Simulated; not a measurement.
# SrO: single points about a listed cell

A set of self-consistent runs on SrO under swapped elements, distortions that keep the symmetry, other functionals, to map its energy surface near the listed cell.

Method: DFT PBE, scalar-relativistic, plane waves, PAW.

1 further run of the same task is left out (set aside as unsound or not needed).

### Step 1. The structure to begin with

The structure is cubic, space group Fm-3m (No. 225). Conventional cell: a = 5.140 Å, b = 5.140 Å, c = 5.140 Å, α = 90.00°, β = 90.00°, γ = 90.00°. Around Sr (site symmetry m-3m) lie 6 O at 2.57 Å. O (site symmetry m-3m) has 6 Sr at 2.57 Å as nearest neighbours.

Structure file:

```cif
data_structure
_symmetry_space_group_name_H-M 'Fm-3m'
_symmetry_Int_Tables_number 225
_cell_length_a 5.1396
_cell_length_b 5.1396
_cell_length_c 5.1396
_cell_angle_alpha 90.000
_cell_angle_beta 90.000
_cell_angle_gamma 90.000
_cell_volume 135.77
loop_
_atom_site_label
_atom_site_type_symbol
_atom_site_symmetry_multiplicity
_atom_site_Wyckoff_symbol
_atom_site_fract_x
_atom_site_fract_y
_atom_site_fract_z
_atom_site_occupancy
Sr1 Sr 4 a 0.00000 0.00000 0.00000 1
O1 O 4 b 0.50000 0.00000 0.00000 1
```

The structure comes from the Crystallography Open Database.

### Step 2. One element swapped, cell strained: Sr → Mg, first probe

Against the listed cell: Mg takes all sites of Sr, and lengths are scaled by 0.876 as a first guess of the size; strain xx, yy, zz, yz, xz, xy = -2.3, -2.3, -2.3, +0.0, +0.0, +0.0 %.

File input.yaml:

```yaml
crystal:
  lattice:
    - [0.0, 2.1992022301, 2.1992022301]
    - [2.1992022301, 0.0, 2.1992022301]
    - [2.1992022301, 2.1992022301, 0.0]
  atoms:
    - { symbol: Mg, position: [0.0, 0.0, 0.0] }
    - { symbol: O, position: [0.5, 0.5, 0.5] }
basis:
  ecutwfc: 420
kpoints:
  mp_grid: { grid: [8, 8, 8] }
hamiltonian:
  xc: pbe
scf:
  occupations: { method: gaussian, width: 0.1 }
output:
  forces: true
  stress: true
  eigenvalues: true
```

Run with:

```console
$ dft run input.yaml --threads 1 --pin off --max-ram 1331MiB --backend cpu --events-out ev --progress --plain --runs-dir out
```

Standard output (excerpt; [...] marks lines left out):

```text
[...]
SCF converged after 6 iterations
Free energy (F): -2494.054900 eV
[...]
E sigma→0 (E₀):  -2494.054900 eV
Fermi energy:    8.418994 eV
[...]
--- Forces (eV/Å), atoms counted from 1 ---
  atom   1  Mg    -0.00000000    -0.00000000    -0.00000000
  atom   2  O      0.00000000    -0.00000000     0.00000000
[...]
--- Stress (GPa, compression-positive) ---
      -12.170188       0.000000      -0.000000
       -0.000000     -12.170188       0.000000
       -0.000000       0.000000     -12.170188
  P = ⅓ Tr σ = -12.1702 GPa (-121.702 kbar)
--- Band table (eV; the first three rows and the last of 29) ---
  k-point 0: bands = ["-66.1533", "-32.8871", "-32.8871", "-32.8871", "-10.0172", "6.6260", "6.6260", "6.6260", "10.2090", "21.6959", "21.6959", "21.6959"]
[...]
```

Wall time 0.6 s (1 thread of an Arm CPU, shared host); peak memory 0.25 GiB.

### Step 3. Substitution of an element, cell strained: Sr → Mg

input.yaml: that of step 2 with these lines changed.

```diff
@@ -11,3 +11,3 @@
 kpoints:
-  mp_grid: { grid: [8, 8, 8] }
+  mp_grid: { grid: [10, 10, 10] }
 hamiltonian:
@@ -15,3 +15,3 @@
 scf:
-  occupations: { method: gaussian, width: 0.1 }
+  occupations: { method: gaussian, width: 0.02 }
 output:
```

Run with:

```console
$ dft run input.yaml --threads 1 --pin off --max-ram 1331MiB --backend cpu --events-out ev --progress --plain --runs-dir out
```

Standard output (excerpt; [...] marks lines left out):

```text
Warning: RAYON_NUM_THREADS=1 ignored (pool sized by the plan → 1); use --threads N
[...]
Pseudopotentials: kind: paw
Pseudopotential: Mg, paw, valence charge 10, recommended cutoff 420 eV (normal), Mg.paw
Pseudopotential: O, paw, valence charge 6, recommended cutoff 420 eV (normal), O.paw
Functional definition: PBE
[...]
Crystal: 2 atoms, lattice volume = 21.273 Å³
Basis set: ecut = 420 eV, 411 PW (Γ), exchange–correlation on 48×48×48 points (8 copies of the dense FFT grid, shifted against one another)
Bands: 12, of which v1, the nominal top of the filled ones, is band 8 counted from 1 (7 counted from 0)
Symmetry: 48 space group operations
Space group: Fm-3m (ITA 225), of the structure as read, at distance tolerance 2.8e-5 Å
k-points: 47 of 1000
[...]
SCF iter   1: F=—  HF=-2494.054819 eV  |F-HF|=—  |Δ(HF+E_count)|=         —  Δρ=1.26e-3  dr2=2.85e-4  ethr=1.77e-3  ⟨swp⟩=6.0  Hψ=3332  notcnv=0
[...]
SCF iter   6: F=-2494.055033 eV  HF=-2494.055033 eV  |F-HF|=5.80e-8  |Δ(HF+E_count)|=   3.71e-8  Δρ=1.92e-5  dr2=6.72e-8  ethr=6.25e-10  ⟨swp⟩=4.0  Hψ=1673  notcnv=0
[...]
SCF converged after 6 iterations
Free energy (F): -2494.055033 eV
[...]
E sigma→0 (E₀):  -2494.055033 eV
Fermi energy:    8.417449 eV
[...]
--- Forces (eV/Å), atoms counted from 1 ---
  atom   1  Mg    -0.00000000     0.00000000     0.00000000
  atom   2  O      0.00000000    -0.00000000    -0.00000000
[...]
--- Stress (GPa, compression-positive) ---
      -12.168930      -0.000000      -0.000000
        0.000000     -12.168930      -0.000000
       -0.000000      -0.000000     -12.168930
  P = ⅓ Tr σ = -12.1689 GPa (-121.689 kbar)
--- Band table (eV; the first three rows and the last of 47) ---
  k-point 0: bands = ["-66.1533", "-32.8870", "-32.8870", "-32.8870", "-10.0173", "6.6258", "6.6258", "6.6258", "10.2089", "21.6959", "21.6959", "21.6959"]
[...]
```

Run time: 0.79 s. Hardware: 1 thread of an Arm CPU, shared host; peak memory 0.26 GiB.

### Step 4. A further run, with the input changed

input.yaml: that of step 3 with these lines changed.

```diff
@@ -14,7 +14,9 @@
   xc: pbe
+  hubbard: { sites: [{ species: O, l: p, u_eff: 40.0 }] }
 scf:
   occupations: { method: gaussian, width: 0.02 }
+  max_iter: 100
 output:
   forces: true
+  eigenvalues: true
   stress: true
-  eigenvalues: true
```

Run with:

```console
$ dft run input.yaml --threads 1 --pin off --max-ram 1331MiB --backend cpu --events-out ev --progress --plain --runs-dir out
```

Standard output (excerpt; [...] marks lines left out):

```text
Warning: RAYON_NUM_THREADS=1 ignored (pool sized by the plan → 1); use --threads N
Mg: projections on atomic orbitals take those of the free atom [He] 2s2 2p6 3s2, of charge +0.00 (hamiltonian.pseudopotentials.projection_atoms); the dataset's partial waves leave at most 2.0e-8 of an orbital's norm unspanned inside its sphere
O: projections on atomic orbitals take those of the free atom [He] 2s2 2p4, of charge +0.00 (hamiltonian.pseudopotentials.projection_atoms); the dataset's partial waves leave at most 1.9e-8 of an orbital's norm unspanned inside its sphere
[...]
[... 4 set-up lines as earlier in the session ...]
[...]
Crystal: 2 atoms, lattice volume = 21.273 Å³
[...]
SCF iter   1: F=—  HF=-2478.237549 eV  |F-HF|=—  |Δ(HF+E_count)|=         —  Δρ=9.54e-2  dr2=1.69e0  ethr=3.10e-3  ⟨swp⟩=6.0  Hψ=3304  notcnv=0
[...]
SCF iter   7: F=-2488.289084 eV  HF=-2488.289084 eV  |F-HF|=2.39e-9  |Δ(HF+E_count)|=   5.36e-7  Δρ=3.86e-6  dr2=1.73e-9  ethr=6.25e-10  ⟨swp⟩=6.3  Hψ=2903  notcnv=0
[...]
SCF converged after 7 iterations
Free energy (F): -2488.289084 eV
[...]
E sigma→0 (E₀):  -2488.289084 eV
Fermi energy:    2.924734 eV
[...]
--- Forces (eV/Å), atoms counted from 1 ---
  atom   1  Mg    -0.00000000     0.00000000    -0.00000000
  atom   2  O      0.00000000    -0.00000000     0.00000000
[...]
--- Stress (GPa, compression-positive) ---
      -28.659020       0.000000       0.000000
        0.000000     -28.659020       0.000000
        0.000000      -0.000000     -28.659020
  P = ⅓ Tr σ = -28.6590 GPa (-286.590 kbar)
--- Band table (eV; the first three rows and the last of 47) ---
  k-point 0: bands = ["-67.2796", "-34.0287", "-34.0287", "-34.0287", "-8.8566", "-8.8566", "-8.8566", "-7.3496", "11.5024", "22.0042", "22.0042", "22.0042"]
[...]
Occupation matrices written to <dir>
```

It took 1.4 s on 1 thread of an Arm CPU, shared host; peak memory 0.25 GiB.

### Step 5. Can this result be trusted?

This run ends as converged. It gives a pressure of -29 GPa, far from the sound run.

In the input, hamiltonian.hubbard.sites is [{species: O, l: p, u_eff: 40.0}]. A U of this value distorts the shell's occupations and the levels near the Fermi energy.

The way back: delete hamiltonian.hubbard.sites.

```csv
run,ending,energy change,pressure (GPa),gap (eV),force (eV/Å),cycles,time
step 3,converged,0,-12.2,3.58,0.00,6,0.79 s
altered,converged,+2.88 eV/atom (U changed: no physical gain or loss),-28.7,17.16,0.00,7,1.4 s
```

Changing the Hubbard U moves the energy by +2.88 eV/atom, and the pressure goes from -12.2 to -28.7 GPa and the gap on the mesh goes from 3.58 to 17.16 eV. The U term adds an energy of its own, so the shift says nothing about which run is better. U shifts the shell's levels, filled ones down and empty ones up, which widens the gap here. Cost: 7 SCF cycles against 6.

### Step 6. A change within the space group

Against the listed cell: strain xx, yy, zz, yz, xz, xy = +4.6, +4.6, +4.6, +0.0, +0.0, +0.0 %.

File input.yaml:

```yaml
crystal:
  lattice:
    - [0.0, 2.687034276, 2.687034276]
    - [2.687034276, 0.0, 2.687034276]
    - [2.687034276, 2.687034276, 0.0]
  atoms:
    - { symbol: Sr, position: [0.0, 0.0, 0.0] }
    - { symbol: O, position: [0.5, 0.5, 0.5] }
basis:
  ecutwfc: 420
kpoints:
  mp_grid: { grid: [8, 8, 8] }
hamiltonian:
  xc: pbe
scf:
  occupations: { method: gaussian, width: 0.02 }
output:
  forces: true
  stress: true
  eigenvalues: true
  write_density: true
  write_potential: true
  elf: true
  volumetric_format: npy
```

Run with:

```console
$ dft run input.yaml --threads 1 --pin off --max-ram 1331MiB --backend cpu --events-out ev --progress --plain --runs-dir out
```

Standard output (excerpt; [...] marks lines left out):

```text
Warning: RAYON_NUM_THREADS=1 ignored (pool sized by the plan → 1); use --threads N
[...]
[... 1 set-up line as earlier in the session ...]
Pseudopotential: Sr, paw, valence charge 10, recommended cutoff 420 eV (normal), Sr.paw
[... 2 set-up lines as earlier in the session ...]
[...]
Crystal: 2 atoms, lattice volume = 38.802 Å³
Basis set: ecut = 420 eV, 749 PW (Γ), exchange–correlation on 54×54×54 points (8 copies of the dense FFT grid, shifted against one another)
Bands: 12, of which v1, the nominal top of the filled ones, is band 8 counted from 1 (7 counted from 0)
[... 1 set-up line as earlier in the session ...]
Space group: Fm-3m (ITA 225), of the structure as read, at distance tolerance 3.4e-5 Å
k-points: 29 of 512
[...]
SCF iter   1: F=—  HF=-4114.539837 eV  |F-HF|=—  |Δ(HF+E_count)|=         —  Δρ=3.78e-4  dr2=1.45e-5  ethr=1.77e-3  ⟨swp⟩=8.5  Hψ=2758  notcnv=0
[...]
SCF iter   7: F=-4114.540850 eV  HF=-4114.540850 eV  |F-HF|=6.28e-9  |Δ(HF+E_count)|=   2.42e-8  Δρ=4.15e-6  dr2=7.22e-9  ethr=6.25e-10  ⟨swp⟩=9.1  Hψ=1986  notcnv=0
[...]
SCF converged after 7 iterations
Free energy (F): -4114.540850 eV
[...]
E sigma→0 (E₀):  -4114.540850 eV
Fermi energy:    8.149211 eV
[...]
--- Forces (eV/Å), atoms counted from 1 ---
  atom   1  Sr    -0.00000000     0.00000000     0.00000000
  atom   2  O      0.00000000    -0.00000000     0.00000000
[...]
--- Stress (GPa, compression-positive) ---
       -6.847149       0.000000      -0.000000
        0.000000      -6.847149      -0.000000
       -0.000000       0.000000      -6.847149
  P = ⅓ Tr σ = -6.8471 GPa (-68.471 kbar)
--- Band table (eV; the first three rows and the last of 29) ---
  k-point 0: bands = ["-26.2311", "-8.3200", "-7.9783", "-7.9783", "-7.9783", "6.5867", "6.5867", "6.5867", "9.7115", "12.5215", "12.5215", "12.5215"]
[...]
```

Run time: 1.3 s. Hardware: 1 thread of an Arm CPU, shared host; peak memory 0.27 GiB.

The maps below are laid out on this run's own conventional cell (a, b, c = 5.374, 5.374, 5.374 Å).

Density in a lattice plane of the grid's cell (edges 5.37 and 5.37 Å, at 0.000 of the third edge), which holds Sr and O.

Values in e/Å³, 12 rows by 12 columns:
```
2.60 2.15 0.60 0.13 0.35 1.73 3.76 1.72 0.35 0.13 0.60 2.15
0.97 0.60 0.17 0.07 0.14 0.35 0.56 0.35 0.14 0.07 0.17 0.60
0.18 0.13 0.07 0.04 0.07 0.13 0.18 0.13 0.07 0.04 0.07 0.13
0.56 0.35 0.14 0.07 0.17 0.60 0.97 0.60 0.17 0.07 0.14 0.35
3.76 1.73 0.35 0.13 0.60 2.15 2.60 2.15 0.60 0.13 0.35 1.72
7.57 3.76 0.56 0.18 0.97 2.60 1.05 2.60 0.97 0.18 0.56 3.76
3.76 1.72 0.35 0.13 0.60 2.15 2.60 2.15 0.60 0.13 0.35 1.73
0.56 0.35 0.14 0.07 0.17 0.60 0.97 0.60 0.17 0.07 0.14 0.35
0.18 0.13 0.07 0.04 0.07 0.13 0.18 0.13 0.07 0.04 0.07 0.13
0.97 0.60 0.17 0.07 0.14 0.35 0.56 0.35 0.14 0.07 0.17 0.60
2.60 2.15 0.60 0.13 0.35 1.72 3.76 1.73 0.35 0.13 0.60 2.15
1.05 2.60 0.97 0.18 0.56 3.76 7.57 3.76 0.56 0.18 0.97 2.60
```
Columns run along the first of these edges and rows up along the second, over one cell in 12 and 12 even steps from the bottom left corner. Atoms in the plane (fractional): Sr at (0.00, 0.00), Sr at (0.50, 0.50), O at (0.00, 0.50), O at (0.50, 0.00).

ELF in the same plane.

Ten even steps from '0' (0.00) to '9' (0.85):
```
358983037997679973038985
999962026899999862026999
999730025788888752003799
543200012334443321000234
000000000000000000000000
443321000234543200012334
888752003799999730025788
999862026999999962026899
679973038985358983037997
258973038971017983037985
679973038985358983037997
999862026999999962026899
888752003799999730025788
443321000234543200012334
000000000000000000000000
543200012334443321000234
999730025788888752003799
999962026899999862026999
358983037997679973038985
017983037985258973038971
```
Columns run along the first of these edges and rows up along the second, over one cell in 24 and 20 even steps from the bottom left corner. Atoms in the plane (fractional): Sr at (0.00, 0.00), Sr at (0.50, 0.50), O at (0.00, 0.50), O at (0.50, 0.00).

Both are smooth fields of the valence electrons: close to the nuclei they are not physical.

Outside the cores ELF peaks at 0.83 in the shell around O, 0.7 Å from O.

[end of part 1 of 2]
